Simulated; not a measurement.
# Hf: response to strain

Hf is deformed so: equal xx and yy strain of -2 %. What stress and forces result, by LAPW, PAW and all-electron datasets made for the crystal?

Computed with an electronic-structure code (DFT PBE, scalar-relativistic, unless a step's input says otherwise).

## 1. The structure to begin with

The structure is cubic, space group Im-3m (No. 229). Conventional cell: a = 3.610 Å, b = 3.610 Å, c = 3.610 Å, α = 90.00°, β = 90.00°, γ = 90.00°. Hf (site symmetry m-3m) is surrounded by 8 Hf at 3.13 Å.

Structure file:

```cif
data_structure
_symmetry_space_group_name_H-M 'Im-3m'
_symmetry_Int_Tables_number 229
_cell_length_a 3.6100
_cell_length_b 3.6100
_cell_length_c 3.6100
_cell_angle_alpha 90.000
_cell_angle_beta 90.000
_cell_angle_gamma 90.000
_cell_volume 47.05
loop_
_atom_site_label
_atom_site_type_symbol
_atom_site_symmetry_multiplicity
_atom_site_Wyckoff_symbol
_atom_site_fract_x
_atom_site_fract_y
_atom_site_fract_z
_atom_site_occupancy
Hf1 Hf 2 a 0.00000 0.00000 0.00000 1
```

The file gives the conventional cell by its symmetry; the runs use the cell typed in the input.

## 2. The deformed structure

Space group Im-3m before, I4/mmm after.

## 3. LAPW, all electrons

File input.yaml:

```yaml
crystal:
  lattice:
    - [-1.7689, 1.7689, 1.805]
    - [1.7689, -1.7689, 1.805]
    - [1.7689, 1.7689, -1.805]
  atoms:
    - { symbol: Hf, position: [0.0, 0.0, 0.0] }
kpoints:
  mp_grid: { grid: [14, 14, 14] }
  band_path:
    path:
      - [0.0, 0.0, 0.0]
      - [0.0, 0.0, 0.5]
      - [0.25, 0.25, 0.25]
      - [0.0, 0.5, 0.0]
      - [0.0, 0.0, 0.0]
      - [0.5, 0.5, -0.5]
      - [0.4901, 0.5099, -0.4901]
      - [-0.4901, 0.4901, 0.4901]
      - [0.0, 0.0, 0.0]
    npoints: 5
scf:
  occupations: { method: fermi_dirac, width: 0.05 }
hamiltonian:
  xc: pbe
  pseudopotentials: { kind: all_electron, lapw: { basis_error: 0.0005 } }
output:
  forces: true
  stress: true
  eigenvalues: true
```

The run is started by

```bash
dft run input.yaml --threads 1 --pin off --max-ram 3072MiB --backend cpu --events-out ev --progress --plain --runs-dir out
```

The program printed (excerpt; [...] marks lines left out):

```text
LAPW: plane waves up to 7.921 Å⁻¹, error target 5.0e-4 eV per atom; small_component_spin mean_spin; Hf in spheres of 1.542 Å, 36 of its electrons in bands, Dirac shells []
[...]
Pseudopotentials: kind: all_electron
Pseudopotential: Hf, LAPW, valence charge 36, Koelling and Harmon's equation, gaussian nucleus
Functional definition: PBE
[...]
Crystal: 1 atoms, lattice volume = 22.591 Å³
Basis set: ecut = 239.0466350153323 eV, 193 PW (Γ), exchange–correlation at level 2
Bands: 22, of which v1, the nominal top of the filled ones, is band 18 counted from 1 (17 counted from 0)
Symmetry: 16 space group operations
Space group: I4/mmm (ITA 139), of the structure as read, at distance tolerance 2.8e-5 Å
k-points: 244 of 2744
[...]
SCF iter   1: F=—  HF=-410250.175084 eV  |F-HF|=—  |Δ(HF+E_count)|=         —  Δρ=1.98e-2  dr2=7.84e-2  ethr=2.17e-4  ⟨swp⟩=2.8  Hψ=34103  notcnv=0
[...]
SCF iter   8: F=-410250.073591 eV  HF=-410250.073591 eV  |F-HF|=6.40e-10  |Δ(HF+E_count)|=   4.53e-8  Δρ=1.03e-5  dr2=1.37e-8  ethr=1.78e-9  ⟨swp⟩=2.0  Hψ=16195  notcnv=0
[...]
NSCF: frozen V_eff on 41 k-points
SCF converged after 8 iterations
Free energy (F): -410250.073591 eV
[...]
E sigma→0 (E₀):  -410250.065337 eV
Entropy (-TS):   -0.016509 eV (-16.509 meV/atom)
Fermi energy:    19.651957 eV
[...]
--- Forces (eV/Å), atoms counted from 1 ---
  atom   1  Hf    -0.00000000     0.00000000     0.00000000
[...]
--- Stress (GPa, compression-positive) ---
       -1.615828      -0.000000       0.000000
       -0.000000      -1.615828      -0.000000
        0.000000      -0.000000      -0.588117
  P = ⅓ Tr σ = -1.2733 GPa (-12.733 kbar)
--- Band table (eV; the first three rows and the last of 244) ---
  k-point 0: bands = ["-181.3336", "-181.3327", "-181.3325", "-181.3312", "-181.3312", "-41.9130", "-10.1905", "-10.1905", "-10.1902", "8.1213", "8.1224", "8.1224", "8.1901", "8.1938", "8.1938", "8.2215", "12.6655", "21.1064", "21.1064", "21.3243", "23.7735", "24.0767"]
[...]
```

Run time: 32 s. Hardware: 1 thread of Arm Neoverse V1, shared host; peak memory 0.47 GiB.

Result: pressure -1.27 GPa; no gap.

## 4. PAW with frozen cores

File input.yaml:

```yaml
crystal:
  lattice:
    - [-1.7689, 1.7689, 1.805]
    - [1.7689, -1.7689, 1.805]
    - [1.7689, 1.7689, -1.805]
  atoms:
    - { symbol: Hf, position: [0.0, 0.0, 0.0] }
kpoints:
  mp_grid: { grid: [14, 14, 14] }
scf:
  occupations: { method: fermi_dirac, width: 0.05 }
hamiltonian:
  xc: pbe
  pseudopotentials: { kind: paw }
output:
  forces: true
  stress: true
  eigenvalues: true
  efg: { contact_densities: true }
```

The run is started by

```bash
dft run input.yaml --threads 1 --pin off --max-ram 3072MiB --backend cpu --events-out ev --progress --plain --runs-dir out
```

The program printed (excerpt; [...] marks lines left out):

```text
Hf: output.efg is read without spin–orbit coupling, which moves field gradients at and beside such atoms by some per cent and up to a factor of two; PAW files take it under magnetization.noncollinear and magnetization.spin_orbit
[...]
Pseudopotentials: kind: paw
Pseudopotential: Hf, paw, valence charge 26, recommended cutoff 420 eV (normal)
[... 1 set-up line as earlier in the session ...]
[...]
Crystal: 1 atoms, lattice volume = 22.591 Å³
Basis set: ecut = 420 eV, 431 PW (Γ), exchange–correlation on 48×48×48 points (8 copies of the dense FFT grid, shifted against one another)
Bands: 17, of which v1, the nominal top of the filled ones, is band 13 counted from 1 (12 counted from 0)
[... 2 set-up lines as earlier in the session ...]
k-points: 244 of 2744
[...]
SCF converged after 6 iterations
Free energy (F): -15721.190111 eV
[...]
E sigma→0 (E₀):  -15721.181856 eV
Entropy (-TS):   -0.016510 eV (-16.510 meV/atom)
Fermi energy:    19.338836 eV
[...]
--- Forces (eV/Å), atoms counted from 1 ---
  atom   1  Hf     0.00000000     0.00000000    -0.00000000
[...]
--- Stress (GPa, compression-positive) ---
       -1.634549       0.000000       0.000000
        0.000000      -1.634549       0.000000
        0.000000       0.000000      -0.604138
  P = ⅓ Tr σ = -1.2911 GPa (-12.911 kbar)
--- PAW observables at the nuclei: V_zz in 10²¹ V/m², potentials from the cell's mean, atoms counted from 1 ---
  atom   1  Hf V_zz =    +0.014831   η = 0.0000   by run symmetry: allowed
            electrostatic potential = -14183.275913 V   contact ρ = 7528671.691937 e/Å³
--- Band table (eV; the first three rows and the last of 244) ---
  k-point 0: bands = ["-42.2212", "-10.5020", "-10.5020", "-10.5017", "7.8133", "7.8144", "7.8144", "7.8824", "7.8860", "7.8860", "7.9135", "12.3525", "20.7939", "20.7939", "21.0118", "23.4617", "23.7649"]
[...]
```

Run time: 6.8 s. Hardware: 1 thread of Arm Neoverse V1, shared host; peak memory 0.41 GiB.

This run gives: pressure -1.29 GPa; no gap.

## 5. All-electron PAW on datasets made for the crystal

input.yaml, as its differences from that of step 4:

```diff
@@ -13,3 +13,3 @@
   xc: pbe
-  pseudopotentials: { kind: paw }
+  pseudopotentials: { kind: all_electron, datasets: crystal }
 output:
```

The run is started by

```bash
dft run input.yaml --threads 1 --pin off --max-ram 3072MiB --backend cpu --events-out ev --progress --plain --runs-dir out
```

The program printed (excerpt; [...] marks lines left out):

```text
[...]
band count auto-derived: 18 (N_el = 26.0; filled up to band 13; 17 by the electrons, moments and atoms)
Hf: output.efg is read without spin–orbit coupling, which moves field gradients at and beside such atoms by some per cent and up to a factor of two; PAW files take it under magnetization.noncollinear and magnetization.spin_orbit
[...]
[... 1 set-up line as earlier in the session ...]
Pseudopotential: Hf, paw, valence charge 26, recommended cutoff 400 eV (normal), Koelling and Harmon's equation, gaussian nucleus
[... 1 set-up line as earlier in the session ...]
[...]
Crystal: 1 atoms, lattice volume = 22.591 Å³
Basis set: ecut = 400 eV, 389 PW (Γ), exchange–correlation on 48×48×48 points (8 copies of the dense FFT grid, shifted against one another)
Bands: 18, of which v1, the nominal top of the filled ones, is band 13 counted from 1 (12 counted from 0)
[... 1 set-up line as earlier in the session ...]
[...]
Fermi energy:    19.651957 eV
[...]
  The terms above E_closure are by the made datasets' own strengths, without shells solved beside the bands.
--- Forces (eV/Å), atoms counted from 1 ---
  atom   1  Hf    -0.00000000     0.00000000     0.00000000
[...]
--- Stress (GPa, compression-positive) ---
       -1.616358       0.000000       0.000000
        0.000000      -1.616358       0.000000
        0.000000       0.000000      -0.588389
  P = ⅓ Tr σ = -1.2737 GPa (-12.737 kbar)
--- PAW observables at the nuclei: V_zz in 10²¹ V/m², potentials from the cell's mean, atoms counted from 1 ---
  atom   1  Hf V_zz =    +0.021901   η = 0.0000   by run symmetry: allowed
            electrostatic potential = -14183.261270 V   contact ρ = 7525267.466487 e/Å³
--- Band table (eV; the first three rows and the last of 244) ---
  k-point 0: bands = ["-41.9130", "-10.1904", "-10.1904", "-10.1902", "8.1213", "8.1224", "8.1224", "8.1902", "8.1939", "8.1939", "8.2216", "12.6655", "21.1064", "21.1064", "21.3243", "23.7736"]
[...]
```

Run time: 23 s. Hardware: 1 thread of Arm Neoverse V1, shared host; peak memory 0.61 GiB.

In short: pressure -1.27 GPa; no gap; Vzz Hf 0.02 (η = 0.00) (10²¹ V/m²).

## 6. Stress and forces compared

Stress (GPa, compression positive):

```tsv
method	xx	yy	zz	yz	xz	xy
LAPW	-1.62	-1.62	-0.59	0.00	0.00	0.00
PAW	-1.63	-1.63	-0.60	0.00	0.00	0.00
crystal datasets	-1.62	-1.62	-0.59	0.00	0.00	0.00
```

| method | pressure (GPa) | Vzz Hf (10²¹ V/m²) | SCF cycles, all passes |
| --- | --- | --- | --- |
| LAPW | -1.27 | – | 8 |
| PAW | -1.29 | 0.01 | 6 |
| crystal datasets | -1.27 | 0.02 | 9 |

## 7. What came out

```
                                 quantity                                              value
                                 pressure  LAPW -1.27, PAW -1.29, crystal datasets -1.27 GPa
largest shear or deviatoric stress (LAPW)                                           0.69 GPa
```

In words: The largest part of the stress beyond the pressure is 0.69 GPa in size, in the zz component. No run of the undeformed cell stands beside it, so the pressure holds what the given cell had before the change. PAW: stress within 0.02 GPa of LAPW. Crystal datasets: stress within 0.01 GPa of LAPW. Spin-orbit coupling is left out, though the cell holds Hf; in elements this heavy it can shift bands and gaps by tenths of an eV.
